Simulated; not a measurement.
# La4Cu4SeS3O4: the cell at several levels of theory

How does the equilibrium cell of La4Cu4SeS3O4 in the database structure depend on the functional? It is relaxed with PBE and r2SCAN.

Code: an electronic-structure code. PAW datasets, plane waves, zero pressure. Spin-unpolarised throughout; all numbers are computed.

## 1. Starting point

The symmetry is P4mm (No. 99, tetragonal); a = 5.677 Å, c = 8.590 Å in the conventional setting, 17.30 Å³ an atom. Near La stand 4 O at 2.37 Å; near La stand 4 O at 2.36 Å; near Cu stand 3 S at 2.42 Å and 1 Se at 2.50 Å; near Se stand 4 Cu at 2.50 Å.

The structure in full:

```cif
data_structure
_symmetry_space_group_name_H-M 'P4mm'
_symmetry_Int_Tables_number 99
_cell_length_a 5.6773
_cell_length_b 5.6773
_cell_length_c 8.5897
_cell_angle_alpha 90.000
_cell_angle_beta 90.000
_cell_angle_gamma 90.000
_cell_volume 276.86
loop_
_atom_site_label
_atom_site_type_symbol
_atom_site_symmetry_multiplicity
_atom_site_Wyckoff_symbol
_atom_site_fract_x
_atom_site_fract_y
_atom_site_fract_z
_atom_site_occupancy
La1 La 1 b 0.50000 0.50000 0.85356 1
La2 La 1 a 0.00000 0.00000 0.85355 1
La3 La 2 c 0.00000 0.50000 0.14552 1
Cu1 Cu 4 d 0.24854 0.75146 0.50103 1
Se1 Se 1 b 0.50000 0.50000 0.32923 1
S1 S 1 a 0.00000 0.00000 0.34173 1
S2 S 2 c 0.00000 0.50000 0.65820 1
O1 O 4 d 0.24977 0.75023 0.99934 1
```

## 2. PBE: cell and atoms

Input file input.yaml:

```yaml
crystal:
  lattice:
    - [5.677326, 0.0, 0.0]
    - [0.0, 5.677326, 0.0]
    - [0.0, 0.0, 8.589678]
  atoms:
    - { symbol: La, position: [0.5, 0.5, 0.853563] }
    - { symbol: La, position: [0.0, 0.0, 0.853554] }
    - { symbol: La, position: [0.0, 0.5, 0.145516] }
    - { symbol: La, position: [0.5, 0.0, 0.145516] }
    - { symbol: Cu, position: [0.248536, 0.751464, 0.50103] }
    - { symbol: Cu, position: [0.751464, 0.248536, 0.50103] }
    - { symbol: Cu, position: [0.248536, 0.248536, 0.50103] }
    - { symbol: Cu, position: [0.751464, 0.751464, 0.50103] }
    - { symbol: Se, position: [0.5, 0.5, 0.329231] }
    - { symbol: S, position: [0.0, 0.0, 0.341729] }
    - { symbol: S, position: [0.0, 0.5, 0.658196] }
    - { symbol: S, position: [0.5, 0.0, 0.658196] }
    - { symbol: O, position: [0.249774, 0.750226, 0.999345] }
    - { symbol: O, position: [0.750226, 0.249774, 0.999345] }
    - { symbol: O, position: [0.249774, 0.249774, 0.999345] }
    - { symbol: O, position: [0.750226, 0.750226, 0.999345] }
kpoints:
  mp_grid: { grid: [4, 4, 4] }
hamiltonian:
  xc: pbe
scf:
  occupations: { method: fermi_dirac, width: 0.02 }
relax:
  f_tol: 0.005
  cell: {}
```

The program printed (excerpt; [...] marks lines left out):

```text
[...]
Pseudopotentials: kind: paw
Pseudopotential: La, paw, valence charge 11, recommended cutoff 420 eV (normal), La.paw
Pseudopotential: Cu, paw, valence charge 19, recommended cutoff 420 eV (normal), Cu.paw
Pseudopotential: Se, paw, valence charge 16, recommended cutoff 420 eV (normal), Se.paw
Pseudopotential: S, paw, valence charge 6, recommended cutoff 420 eV (normal), S.paw
Pseudopotential: O, paw, valence charge 6, recommended cutoff 420 eV (normal), O.paw
Functional definition: PBE
[...]
Crystal: 16 atoms, lattice volume = 276.863 Å³
Basis set: ecut = 420 eV, 5473 PW (Γ), exchange–correlation on 80×80×120 points (8 copies of the dense FFT grid, shifted against one another)
Bands: 107, of which v1, the nominal top of the filled ones, is band 89 counted from 1 (88 counted from 0)
Symmetry: 8 space group operations
Space group: P4mm (ITA 99), of the structure as read, at distance tolerance 6.5e-5 Å
k-points: 18 of 64 (time reversal used)
[...]
SCF iter   1: F=—  HF=-61968.668362 eV  |F-HF|=—  |Δ(HF+E_count)|=         —  Δρ=2.25e-3  dr2=1.02e-2  ethr=1.77e-3  ⟨swp⟩=8.2  Hψ=7799  notcnv=0  defer=1
[...]
relax step   1: F+E_penalty+E_count = -61968.67416675 eV  Δ(F+E_penalty+E_count) = +0.000e0 eV  max|allowed force component| = 1.513e-1 eV/Å  Δτ_max = 0.0000 Å  P = +0.708 GPa  Ω = 276.863 Å³  (10 SCF iters, dr2 threshold 1.00e-7 eV, accepted)
[...]
  cell:  # Å, volume = 278.8605 Å³
    - [5.686340917267371, 4.1940745319915184e-35, 2.010534478773434e-33]
    - [4.1940745319915184e-35, 5.686340917267371, 0.0]
    - [3.0418975025499032e-33, 0.0, 8.62424891224826]
  atoms:
    - { symbol: La, position: [0.49999999999999994, 0.49999999999999994, 0.8497132601794157] }
    - { symbol: La, position: [-3.52101985251533e-20, 1.9097056827201826e-20, 0.8516241333661464] }
    - { symbol: La, position: [-3.521019852515342e-20, 0.49999999999999994, 0.14245050186071964] }
    - { symbol: La, position: [0.49999999999999994, 1.9097056827201826e-20, 0.14245050186071964] }
    - { symbol: Cu, position: [0.23811129811763967, 0.7618887018823602, 0.505764052974986] }
    - { symbol: Cu, position: [0.7618887018823602, 0.23811129811763967, 0.505764052974986] }
    - { symbol: Cu, position: [0.23811129811763967, 0.23811129811763967, 0.505764052974986] }
    - { symbol: Cu, position: [0.7618887018823602, 0.7618887018823602, 0.505764052974986] }
    - { symbol: Se, position: [0.49999999999999994, 0.49999999999999994, 0.3384423722490633] }
    - { symbol: S, position: [-3.521019852515325e-20, 1.9097056827201826e-20, 0.33464263560672086] }
    - { symbol: S, position: [-3.521019852515341e-20, 0.49999999999999994, 0.6594637582482792] }
    - { symbol: S, position: [0.49999999999999994, 1.9097056827201826e-20, 0.6594637582482792] }
    - { symbol: O, position: [0.25004393508127387, 0.7499560649187259, 0.9964234666201779] }
    - { symbol: O, position: [0.7499560649187259, 0.25004393508127387, 0.9964234666201779] }
    - { symbol: O, position: [0.25004393508127387, 0.25004393508127387, 0.9964234666201779] }
    - { symbol: O, position: [0.7499560649187259, 0.7499560649187259, 0.9964234666201779] }
```

Run time: 31 s. Hardware: 1 × NVIDIA H100 80GB HBM3 with 2 threads of AMD EPYC 7R13 (Zen 3), shared host; peak host memory 1.3 GiB.

The steps:

| step | energy change (meV/atom) | largest force (eV/Å) | pressure (GPa) | volume (Å³/atom) |
| --- | --- | --- | --- | --- |
| 1 | 0.0 | 0.1513 | 0.71 | 17.304 |
| 2* | 21.8 | 0.7072 | -0.13 | 17.587 |
| 3 | -1.3 | 0.1522 | 0.17 | 17.414 |
| 4 | -2.5 | 0.0511 | 0.00 | 17.412 |
| 5 | -2.7 | 0.0646 | -0.07 | 17.434 |
| 6* | -2.7 | 0.0949 | 0.22 | 17.392 |
| 7 | -2.8 | 0.0115 | 0.01 | 17.428 |
| 8 | -2.8 | 0.0041 | 0.00 | 17.429 |
| 9 | -3.0 | 0.0041 | 0.01 | 17.429 |

A star marks a trial step that the optimiser took back.

Step 9 solves the same cell on a plane-wave basis chosen anew, so the energy can jump there without a move.

The table lists every geometry solved, with passes on a fresh basis, whose energies don't compare exactly with the rows above.

|  | before | after | change |
| --- | --- | --- | --- |
| a (Å) | 5.677 | 5.686 | +0.16 % |
| c (Å) | 8.590 | 8.624 | +0.40 % |
| volume (Å³/atom) | 17.304 | 17.429 | +0.72 % |
| shortest distance (Å) | 2.364 | 2.367 | +0.11 % |
| space group | P4mm | P4mm | same |

(Continued in part 2 of 2.)
